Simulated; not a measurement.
# ZnS: stress in a strained cell

ZnS is deformed so: equal xx and yy strain of +2 %. What stress and forces result, by LAPW, PAW and all-electron datasets made for the crystal?

Computed with an electronic-structure code (DFT PBE, scalar-relativistic, unless a step's input says otherwise).

## Step 1: The structure to begin with

It takes space group P6_3mc (No. 186, hexagonal). The conventional cell has a = 3.811 Å, b = 3.811 Å, c = 6.234 Å, α = 90.00°, β = 90.00°, γ = 120.00°. Around Zn (site symmetry 3m) lie 4 S at 2.31 to 2.40 Å. S (site symmetry 3m) has 4 Zn at 2.31 to 2.40 Å as nearest neighbours.

Structure file:

```
CELL_PARAMETERS angstrom
3.81100 0.00000 0.00000
-1.90550 3.30042 0.00000
0.00000 0.00000 6.23400
ATOMIC_POSITIONS crystal
Zn 0.33333 0.66667 0.00000
Zn 0.66667 0.33333 0.50000
S 0.33333 0.66667 0.38500
S 0.66667 0.33333 0.88500
```

Atoms are numbered in the order of the input: Zn1, Zn2, S3, S4.

## Step 2: After the deformation

Space group P6_3mc before, P6_3mc after.

## Step 3: All-electron LAPW

input.yaml reads:

```yaml
crystal:
  lattice:
    - [3.8872187572, 0.0, 0.0]
    - [-1.9436093786, 3.3664301938, 0.0]
    - [0.0, 0.0, 6.234]
  atoms:
    - { symbol: Zn, position: [0.3333333333, 0.6666666667, 0.0] }
    - { symbol: Zn, position: [0.6666666667, 0.3333333333, 0.5] }
    - { symbol: S, position: [0.3333333333, 0.6666666667, 0.385] }
    - { symbol: S, position: [0.6666666667, 0.3333333333, 0.885] }
kpoints:
  mp_grid: { grid: [8, 8, 5] }
  band_path:
    path:
      - [0.0, 0.0, 0.0]
      - [0.5, 0.0, 0.0]
      - [0.3333333333, 0.3333333333, 0.0]
      - [0.0, 0.0, 0.0]
      - [0.0, 0.0, 0.5]
      - [0.5, 0.0, 0.5]
      - [0.3333333333, 0.3333333333, 0.5]
      - [0.0, 0.0, 0.5]
      - [0.5, 0.0, 0.5]
    npoints: 5
scf:
  occupations: { method: fermi_dirac, width: 0.03 }
hamiltonian:
  xc: pbe
  pseudopotentials: { kind: all_electron, lapw: { basis_error: 0.001 } }
output:
  forces: true
  stress: true
  eigenvalues: true
```

Command:

```sh
> dft run input.yaml --threads 1 --pin off --max-ram 4096MiB --backend cpu --events-out ev --progress --plain --runs-dir out
```

Log, shortened:

```text
LAPW: plane waves up to 8.507 Å⁻¹, error target 1.0e-3 eV per atom; small_component_spin mean_spin; S in spheres of 1.045 Å, 14 of its electrons in bands, Dirac shells []; Zn in spheres of 1.311 Å, 20 of its electrons in bands, Dirac shells []
[...]
Pseudopotentials: kind: all_electron
Pseudopotential: Zn, LAPW, valence charge 20, Koelling and Harmon's equation, gaussian nucleus
Pseudopotential: S, LAPW, valence charge 14, Koelling and Harmon's equation, gaussian nucleus
Functional definition: PBE
[...]
Crystal: 4 atoms, lattice volume = 81.578 Å³
Basis set: ecut = 275.73692578400164 eV, 845 PW (Γ), exchange–correlation at level 2
Bands: 41, of which v1, the nominal top of the filled ones, is band 34 counted from 1 (33 counted from 0)
Symmetry: 12 space group operations
Space group: P63mc (ITA 186), of the structure as read, at distance tolerance 4.3e-5 Å
k-points: 30 of 320 (time reversal used)
[...]
SCF iter   1: F=—  HF=-119475.505126 eV  |F-HF|=—  |Δ(HF+E_count)|=         —  Δρ=3.96e-2  dr2=2.14e0  ethr=3.14e-3  ⟨swp⟩=2.0  Hψ=8323  notcnv=0
[...]
the basis was enlarged: its passes take 3.6 MiB over the memory plan, 1 of 1 planned eigensolver slots
[...]
SCF iter   9: F=-119474.644017 eV  HF=-119474.644017 eV  |F-HF|=5.13e-8  |Δ(HF+E_count)|=   9.25e-7  Δρ=5.84e-6  dr2=3.87e-8  ethr=1.32e-9  ⟨swp⟩=3.0  Hψ=3752  notcnv=0
[...]
NSCF: frozen V_eff on 41 k-points
SCF converged after 9 iterations
Free energy (F): -119474.644017 eV
[...]
E sigma→0 (E₀):  -119474.644017 eV
Fermi energy:    7.898297 eV
[...]
--- Forces (eV/Å), atoms counted from 1 ---
  atom   1  Zn     0.00000000    -0.00000000     0.19321603
  atom   2  Zn     0.00000000     0.00000000     0.19321603
  atom   3  S     -0.00000000    -0.00000000    -0.19322551
  atom   4  S      0.00000000     0.00000000    -0.19322551
[...]
--- Stress (GPa, compression-positive) ---
       -0.895570       0.000000      -0.000000
        0.000000      -0.895570       0.000000
       -0.000000       0.000000      -0.129770
  P = ⅓ Tr σ = -0.6403 GPa (-6.403 kbar)
--- Band table (eV; the first three rows and the last of 30) ---
[...]
```

Run time: 60 s. Hardware: 1 thread of Arm Neoverse V1, shared host; peak memory 0.39 GiB.

In short: pressure -0.64 GPa; gap 2.03 eV, direct at Γ; largest force 0.193 eV/Å.

## Step 4: PAW with frozen cores

input.yaml reads:

```yaml
crystal:
  lattice:
    - [3.8872187572, 0.0, 0.0]
    - [-1.9436093786, 3.3664301938, 0.0]
    - [0.0, 0.0, 6.234]
  atoms:
    - { symbol: Zn, position: [0.3333333333, 0.6666666667, 0.0] }
    - { symbol: Zn, position: [0.6666666667, 0.3333333333, 0.5] }
    - { symbol: S, position: [0.3333333333, 0.6666666667, 0.385] }
    - { symbol: S, position: [0.6666666667, 0.3333333333, 0.885] }
kpoints:
  mp_grid: { grid: [8, 8, 5] }
scf:
  occupations: { method: fermi_dirac, width: 0.03 }
hamiltonian:
  xc: pbe
  pseudopotentials: { kind: paw }
output:
  forces: true
  stress: true
  eigenvalues: true
  efg: { contact_densities: true }
```

Command:

```sh
> dft run input.yaml --threads 1 --pin off --max-ram 4096MiB --backend cpu --events-out ev --progress --plain --runs-dir out
```

Log:

```text
Engine: dft
Pseudopotentials: kind: paw
Pseudopotential: Zn, paw, valence charge 12, recommended cutoff 420 eV (normal)
Pseudopotential: S, paw, valence charge 6, recommended cutoff 420 eV (normal)
[... 1 set-up line as earlier in the session ...]
  parameter kappa = 0.804
  parameter beta = 0.06672455060314922
  exchange = pbe_x(kappa = kappa, mu = beta*pi^2/3)
  correlation = pbe_c(beta = beta)
Crystal: 4 atoms, lattice volume = 81.578 Å³
Basis set: ecut = 420 eV, 1605 PW (Γ), exchange–correlation on 54×54×90 points (8 copies of the dense FFT grid, shifted against one another)
Bands: 22, of which v1, the nominal top of the filled ones, is band 18 counted from 1 (17 counted from 0)
[... 2 set-up lines as earlier in the session ...]
k-points: 30 of 320 (time reversal used)
Non-local potential: Zn, projectors of the file, l = 0: 2, l = 1: 2, l = 2: 3, l = 3: 1
Non-local potential: S, projectors of the file, l = 0: 2, l = 1: 2, l = 2: 2
PAW form: soft (Blöchl's): semilocal exchange-correlation on the pseudo side does not see the compensation charge
PAW one-centre angular grid: Zn, 590 points (default); XC on 64 Gauss nodes
PAW one-centre angular grid: S, 110 points (default); XC on 64 Gauss nodes
Initial density: superposition of atomic densities (neutral atoms: chi_scale 0, normalization atom), corrected by the library's trained network
Initial wavefunctions: pseudopotential atomic-orbital guess
Functional: x = pbe(κ = 0.804, μ = 0.2195149727645171), c = pbe(β = 0.06672455060314922)
SCF iter   1: F=—  HF=-8445.438576 eV  |F-HF|=—  |Δ(HF+E_count)|=         —  Δρ=5.23e-4  dr2=2.22e-4  ethr=1.77e-3  ⟨swp⟩=5.9  Hψ=3144  notcnv=0
preconditioner: auto → Resta (q_TF=auto, 2.381 Å⁻¹)  ε∞=6.5  [insulator: Δε(μ)=2.023 eV  Ē_g=10.485 eV  σ=0.030 eV  W_gap=1.00  n_scr=22 (ndim 8)  ℏωp=24.7 eV  f_vac=0.046  D(μ)=0.00/eV (n_scr^D=0)  ε∞_Penn≈6.5]
SCF iter   2: F=—  HF=-8445.439456 eV  |F-HF|=—  |Δ(HF+E_count)|=   8.80e-4  Δρ=4.37e-4  dr2=1.20e-4  ethr=6.16e-7  ⟨swp⟩=2.8  Hψ=1658  notcnv=0
SCF iter   3: F=—  HF=-8445.439530 eV  |F-HF|=—  |Δ(HF+E_count)|=   7.47e-5  Δρ=1.41e-4  dr2=1.43e-5  ethr=3.34e-7  ⟨swp⟩=2.0  Hψ=1140  notcnv=0
SCF iter   4: F=—  HF=-8445.439477 eV  |F-HF|=—  |Δ(HF+E_count)|=   5.32e-5  Δρ=7.11e-5  dr2=4.36e-6  ethr=3.97e-8  ⟨swp⟩=2.0  Hψ=1200  notcnv=0
SCF iter   5: F=—  HF=-8445.439477 eV  |F-HF|=—  |Δ(HF+E_count)|=   5.86e-7  Δρ=2.74e-5  dr2=6.74e-7  ethr=1.21e-8  ⟨swp⟩=2.0  Hψ=1135  notcnv=0
SCF iter   6: F=—  HF=-8445.439477 eV  |F-HF|=—  |Δ(HF+E_count)|=   6.63e-7  Δρ=1.43e-5  dr2=1.40e-7  ethr=1.87e-9  ⟨swp⟩=2.4  Hψ=1168  notcnv=0
SCF iter   7: F=-8445.439477 eV  HF=-8445.439477 eV  |F-HF|=2.32e-9  |Δ(HF+E_count)|=   6.33e-8  Δρ=4.74e-6  dr2=1.37e-8  ethr=2.78e-10  ⟨swp⟩=4.1  Hψ=2477  notcnv=0
SCF 1 converged in 7 iterations: F = -8445.439477 eV  dr2 = 1.37e-8
SCF converged after 7 iterations
Free energy (F): -8445.439477 eV
Harris-Foulkes:  -8445.439477 eV  (|F-HF|=2.32e-9)
Internal energy: -8445.439477 eV  (E = F + TS)
E sigma→0 (E₀):  -8445.439477 eV
Fermi energy:    6.422017 eV
--- Per-component energies (eV) ---
  E_band       = -1.119551
  E_kinetic    = 475.136810
  E_local      = -4132.442308  (includes V_loc(G=0)·N_el)
  E_nonlocal   = 1286.172558
  E_hartree    = 1727.099882
  E_xc         = -467.903624
  E_vxc        = -277.906099  (∫ρ·V_xc dr)
  E_paw        = -4857.932750  (= ΣΔE_a)
  E_vpaw       = -806.278919  (= ΣTr[D̂ρ^β])
  E_aug_tail   = -0.000697  (compensation charges beyond the density's cutoff)
  E_ewald      = -2475.569348
  E_smearing   = -0.000000  (= −TS)
  E_closure    = -0.000000  (closes the sum)
  Σ components = -8445.439477   (vs F -8445.439477, Δ=0.00e0)
--- Forces (eV/Å), atoms counted from 1 ---
  atom   1  Zn     0.00000000     0.00000000     0.19331256
  atom   2  Zn    -0.00000000    -0.00000000     0.19331256
  atom   3  S      0.00000000     0.00000000    -0.19330665
  atom   4  S     -0.00000000    -0.00000000    -0.19330665
  max |Σ_I F_I| component: 1.18e-5 eV/Å
--- Stress (GPa, compression-positive) ---
       -0.911553      -0.000000      -0.000000
        0.000000      -0.911553       0.000000
       -0.000000       0.000000      -0.144347
  P = ⅓ Tr σ = -0.6558 GPa (-6.558 kbar)
--- PAW observables at the nuclei: V_zz in 10²¹ V/m², potentials from the cell's mean, atoms counted from 1 ---
  atom   1  Zn V_zz =    +0.977782   η = 0.0000   by run symmetry: allowed
            electrostatic potential = -3941.164117 V   contact ρ = 166602.843396 e/Å³
  atom   2  Zn V_zz =    +0.977782   η = 0.0000   by run symmetry: allowed
            electrostatic potential = -3941.164117 V   contact ρ = 166602.843396 e/Å³
  atom   3  S  V_zz =    -0.977279   η = 0.0000   by run symmetry: allowed
            electrostatic potential = -1632.598024 V   contact ρ = 19765.424286 e/Å³
  atom   4  S  V_zz =    -0.977279   η = 0.0000   by run symmetry: allowed
            electrostatic potential = -1632.598024 V   contact ρ = 19765.424286 e/Å³
--- Band table (eV; the first three rows and the last of 30) ---
  k-point 0: bands = ["-7.5606", "-6.6618", "-0.8429", "-0.8429", "-0.7925", "-0.7788", "-0.7788", "-0.4180", "-0.4180", "-0.3415", "-0.3415", "-0.1666", "0.4247", "4.4801", "4.4801", "5.3277", "5.3277", "5.4048", "7.4326", "8.1447", "11.5832", "11.5832"]
  k-point 1: bands = ["-7.4861", "-6.7616", "-0.8394", "-0.8394", "-0.7967", "-0.7876", "-0.7876", "-0.4670", "-0.4086", "-0.4086", "-0.3467", "-0.3467", "1.0353", "4.5553", "4.5553", "4.6503", "5.2403", "5.2403", "8.0804", "8.2587", "11.6342", "11.6342"]
  k-point 2: bands = ["-7.2815", "-7.0063", "-0.8275", "-0.8275", "-0.8078", "-0.8078", "-0.7878", "-0.7047", "-0.3862", "-0.3862", "-0.3626", "-0.3626", "2.1181", "3.3797", "4.7574", "4.7574", "5.0186", "5.0186", "8.5507", "8.6974", "11.7749", "11.8352"]
  k-point 29: bands = ["-6.4990", "-6.4570", "-0.7220", "-0.6834", "-0.6766", "-0.6128", "-0.5118", "-0.5100", "-0.4029", "-0.3992", "-0.1303", "-0.0934", "0.7395", "0.8591", "2.3779", "2.8551", "4.0165", "4.2401", "9.8266", "10.1296", "11.4578", "11.7024"]
```

Wall time 6.5 s (1 thread of Arm Neoverse V1, shared host); peak memory 0.34 GiB.

Read from it: pressure -0.66 GPa; gap on the k mesh 2.03 eV; largest force 0.193 eV/Å; Vzz Zn1 0.98 (η = 0.00), S3 -0.98 (η = 0.00) (10²¹ V/m²).

## Step 5: Datasets made for this crystal

input.yaml, as its differences from that of step 4:

```diff
@@ -16,3 +16,3 @@
   xc: pbe
-  pseudopotentials: { kind: paw }
+  pseudopotentials: { kind: all_electron, datasets: crystal }
 output:
```

Command:

```sh
> dft run input.yaml --threads 1 --pin off --max-ram 4096MiB --backend cpu --events-out ev --progress --plain --runs-dir out
```

Log:

```text
hamiltonian.pseudopotentials.datasets: crystal makes datasets for this crystal and solves the spheres of its atoms anew in each pass: cutoff 280.0 eV, the density's 1120.0 eV; for an error of 0.50 meV an atom under PBE, 2.0 meV for the cell; an energy difference from a run of another recipe may be off by several times the error for the cell, under r2SCAN by more, where some 0.1 meV an atom stays at smaller errors; S in spheres of 1.074 Å, 6 of its electrons in bands; Zn in spheres of 1.275 Å, 12 of its electrons in bands, 8 on its site; only band paths and densities of states list, in semicore columns, the levels of the semicore shells that are solved separately: 3s of Zn, 3p of Zn
[... 2 set-up lines as earlier in the session ...]
Pseudopotential: Zn, paw, valence charge 20, recommended cutoff 280 eV (normal), Koelling and Harmon's equation, gaussian nucleus
Pseudopotential: S, paw, valence charge 6, recommended cutoff 280 eV (normal), Koelling and Harmon's equation, gaussian nucleus
[... 5 set-up lines as earlier in the session ...]
Crystal: 4 atoms, lattice volume = 81.578 Å³
Basis set: ecut = 280 eV, 857 PW (Γ), exchange–correlation on 48×48×72 points (8 copies of the dense FFT grid, shifted against one another)
Bands: 22, of which v1, the nominal top of the filled ones, is band 18 counted from 1 (17 counted from 0)
[... 2 set-up lines as earlier in the session ...]
k-points: 30 of 320 (time reversal used)
Non-local potential: Zn, projectors of the file, l = 0: 1, l = 1: 1, l = 2: 2
Non-local potential: S, projectors of the file, l = 0: 1, l = 1: 1, l = 2: 2
[... 1 set-up line as earlier in the session ...]
PAW one-centre angular grid: Zn, 590 points (default); XC on its mesh's 1899 points in the sphere
PAW one-centre angular grid: S, 110 points (default); XC on its mesh's 1907 points in the sphere
Initial density: superposition of atomic densities (neutral atoms: chi_scale 0, normalization atom)
[... 2 set-up lines as earlier in the session ...]
iter 1 solved again at ethr=7.25e-3 eV; its pass at ethr=1.00e-1 eV (dr2=2.61e0 eV) is discarded
SCF iter   1: F=—  HF=-119475.355797 eV  |F-HF|=—  |Δ(HF+E_count)|=         —  Δρ=4.27e-2  dr2=2.55e0  ethr=7.25e-3  ⟨swp⟩=2.8  Hψ=3338  notcnv=0
preconditioner: auto → Resta (q_TF=auto, 2.381 Å⁻¹)  ε∞=7.2  [insulator: Δε(μ)=2.340 eV  Ē_g=9.924 eV  σ=0.030 eV  W_gap=1.00  n_scr=22 (ndim 8)  ℏωp=24.7 eV  f_vac=0.012  D(μ)=0.00/eV (n_scr^D=0)  ε∞_Penn≈7.2]
SCF iter   2: F=—  HF=-119474.742786 eV  |F-HF|=—  |Δ(HF+E_count)|=   6.13e-1  Δρ=2.10e-2  dr2=4.79e-1  ethr=7.07e-3  ⟨swp⟩=3.0  Hψ=1472  notcnv=0  defer=1
SCF iter   3: F=—  HF=-119474.691466 eV  |F-HF|=—  |Δ(HF+E_count)|=   5.13e-2  Δρ=1.07e-2  dr2=9.26e-2  ethr=1.33e-3  ⟨swp⟩=3.6  Hψ=1743  notcnv=0  defer=5
SCF iter   4: F=—  HF=-119474.642201 eV  |F-HF|=—  |Δ(HF+E_count)|=   4.93e-2  Δρ=4.50e-3  dr2=1.17e-2  ethr=2.57e-4  ⟨swp⟩=3.3  Hψ=2154  notcnv=0  defer=4
SCF iter   5: F=—  HF=-119474.641532 eV  |F-HF|=—  |Δ(HF+E_count)|=   6.69e-4  Δρ=1.80e-3  dr2=2.39e-3  ethr=3.26e-5  ⟨swp⟩=2.6  Hψ=1341  notcnv=0  defer=3
iter 6 solved again at ethr=5.18e-7 eV; its pass at ethr=6.63e-6 eV (dr2=1.87e-4 eV) is discarded
SCF iter   6: F=—  HF=-119474.645236 eV  |F-HF|=—  |Δ(HF+E_count)|=   3.70e-3  Δρ=4.02e-4  dr2=1.92e-4  ethr=5.18e-7  ⟨swp⟩=2.2  Hψ=2878  notcnv=0  defer=2
SCF iter   7: F=—  HF=-119474.645411 eV  |F-HF|=—  |Δ(HF+E_count)|=   1.76e-4  Δρ=1.58e-4  dr2=3.33e-5  ethr=5.18e-7  ⟨swp⟩=3.1  Hψ=1683  notcnv=0  defer=2
SCF iter   8: F=—  HF=-119474.645476 eV  |F-HF|=—  |Δ(HF+E_count)|=   6.49e-5  Δρ=4.95e-5  dr2=4.01e-6  ethr=9.24e-8  ⟨swp⟩=3.0  Hψ=1475  notcnv=0  defer=1
SCF iter   9: F=—  HF=-119474.645486 eV  |F-HF|=—  |Δ(HF+E_count)|=   9.62e-6  Δρ=1.08e-5  dr2=1.45e-7  ethr=1.11e-8  ⟨swp⟩=3.0  Hψ=1702  notcnv=0  defer=1
SCF iter  10: F=-119474.645486 eV  HF=-119474.645486 eV  |F-HF|=1.75e-9  |Δ(HF+E_count)|=   2.81e-7  Δρ=2.86e-6  dr2=8.82e-9  ethr=4.04e-10  ⟨swp⟩=3.1  Hψ=1752  notcnv=0  defer=1
SCF 1 converged in 10 iterations: F = -119474.645483 eV  dr2 = 8.82e-9
  Residual-converged pass: ⟨swp⟩=3.0  Hψ=1330  notcnv=0  max |occ|·‖R‖ = 6.7e-6 eV (tolerance 6.7e-6 eV)  dr2=8.88e-9  dr2_onsite=9.62e-9  max |Δocc| = 4.7e-20
SCF converged after 10 iterations
Free energy (F): -119474.645483 eV
Harris-Foulkes:  -119474.645483 eV  (|F-HF|=1.75e-9)
Internal energy: -119474.645483 eV  (E = F + TS)
E sigma→0 (E₀):  -119474.645483 eV
Past the cutoff: the bands carry plane waves up to 1.75 times it, of which those up to 1.5 times it add -0.000261 eV an atom, each by itself; the spheres take 0.000278 eV an atom off the energy for waves past 1.75 times it
By the cutoff:   a pressure is off by up to 0.007 GPa (1.2 times the spheres' own share and the shells' term, over an atom's volume, and 0.004 GPa: a bound that held against runs at twice the plane waves)
Past the cutoffs: a stress includes 0.0022 GPa for waves and charges beyond them, in addition to the slope of what the spheres take
In the spheres:  the bands' charges fall short by 2.8e-6 e at most (sound up to 1e-3), those of shells solved beside the bands by 2.0e-8 e (sound up to 5e-4)
Fermi energy:    7.898268 eV
--- Per-component energies (eV) ---
  The terms above E_closure are by the made datasets' own strengths, without shells solved beside the bands.
--- Forces (eV/Å), atoms counted from 1 ---
  atom   1  Zn     0.00000000     0.00000000     0.19323791
  atom   2  Zn    -0.00000000    -0.00000000     0.19323791
  atom   3  S      0.00000000     0.00000000    -0.19324113
  atom   4  S     -0.00000000    -0.00000000    -0.19324113
  max |Σ_I F_I| component: 6.43e-6 eV/Å
--- Stress (GPa, compression-positive) ---
       -0.898730       0.000000      -0.000000
        0.000000      -0.898730       0.000000
       -0.000000       0.000000      -0.133593
  P = ⅓ Tr σ = -0.6437 GPa (-6.437 kbar)
  It holds what live shells' own plane waves past their cutoff add
--- PAW observables at the nuclei: V_zz in 10²¹ V/m², potentials from the cell's mean, atoms counted from 1 ---
  atom   1  Zn V_zz =    +0.981965   η = 0.0000   by run symmetry: allowed
            electrostatic potential = -3941.080645 V   contact ρ = 166674.196396 e/Å³
  atom   2  Zn V_zz =    +0.981965   η = 0.0000   by run symmetry: allowed
            electrostatic potential = -3941.080645 V   contact ρ = 166674.196396 e/Å³
  atom   3  S  V_zz =    -0.973773   η = 0.0000   by run symmetry: allowed
            electrostatic potential = -1632.481139 V   contact ρ = 19783.515652 e/Å³
  atom   4  S  V_zz =    -0.973773   η = 0.0000   by run symmetry: allowed
            electrostatic potential = -1632.481139 V   contact ρ = 19783.515652 e/Å³
--- Band table (eV; the first three rows and the last of 30) ---
  k-point 0: bands = ["-6.0827", "-5.1847", "0.6314", "0.6314", "0.6819", "0.6954", "0.6954", "1.0551", "1.0551", "1.1317", "1.1317", "1.3075", "1.9027", "5.9557", "5.9557", "6.8023", "6.8023", "6.8797", "8.9102", "9.6225"]
  k-point 1: bands = ["-6.0083", "-5.2843", "0.6349", "0.6349", "0.6778", "0.6866", "0.6866", "1.0079", "1.0645", "1.0645", "1.1264", "1.1264", "2.5121", "6.0309", "6.0309", "6.1255", "6.7151", "6.7151", "9.5579", "9.7365"]
  k-point 2: bands = ["-5.8038", "-5.5289", "0.6467", "0.6467", "0.6664", "0.6664", "0.6869", "0.7701", "1.0869", "1.0869", "1.1106", "1.1106", "3.5942", "4.8553", "6.2327", "6.2327", "6.4936", "6.4936", "10.0287", "10.1752"]
  k-point 29: bands = ["-5.0219", "-4.9800", "0.7522", "0.7907", "0.7975", "0.8614", "0.9622", "0.9640", "1.0704", "1.0740", "1.3436", "1.3804", "2.2166", "2.3361", "3.8552", "4.3320", "5.4930", "5.7164", "11.3037", "11.6068"]
```

Wall time 18 s (1 thread of Arm Neoverse V1, shared host); peak memory 0.62 GiB.

Read from it: pressure -0.64 GPa; gap on the k mesh 2.03 eV; largest force 0.193 eV/Å; Vzz Zn1 0.98 (η = 0.00), S3 -0.97 (η = 0.00) (10²¹ V/m²).

## Step 6: Side by side

Stress (GPa, compression positive):

```tsv
method	xx	yy	zz	yz	xz	xy
LAPW	-0.90	-0.90	-0.13	0.00	0.00	0.00
PAW	-0.91	-0.91	-0.14	0.00	0.00	0.00
crystal datasets	-0.90	-0.90	-0.13	0.00	0.00	0.00
```

Forces (eV/Å):

```tsv
atom	LAPW x	LAPW y	LAPW z	PAW x	PAW y	PAW z	crystal datasets x	crystal datasets y	crystal datasets z
Zn1	0.000	0.000	0.193	0.000	0.000	0.193	0.000	0.000	0.193
Zn2	0.000	0.000	0.193	0.000	0.000	0.193	0.000	0.000	0.193
S3	0.000	0.000	-0.193	0.000	0.000	-0.193	0.000	0.000	-0.193
S4	0.000	0.000	-0.193	0.000	0.000	-0.193	0.000	0.000	-0.193
```

```
          method  pressure (GPa)  gap on the k mesh (eV)  largest force (eV/Å)  Vzz Zn1 (10²¹ V/m²)  Vzz S3 (10²¹ V/m²)  SCF cycles, all passes
            LAPW           -0.64                    2.03                 0.193                    –                   –                       9
             PAW           -0.66                    2.03                 0.193                 0.98               -0.98                       7
crystal datasets           -0.64                    2.03                 0.193                 0.98               -0.97                      10
```

## Step 7: Results

```
                                 quantity                                              value
                                 pressure  LAPW -0.64, PAW -0.66, crystal datasets -0.64 GPa
largest shear or deviatoric stress (LAPW)                                           0.51 GPa
```

In words: The largest part of the stress beyond the pressure is 0.51 GPa in size, in the zz component; the atoms are carried along and not relaxed. No run of the undeformed cell stands beside it, so the pressure holds what the given cell had before the change. PAW: stress within 0.02 GPa of LAPW, forces within 1 meV/Å. Crystal datasets: stress within 0.01 GPa of LAPW, forces within 1 meV/Å.
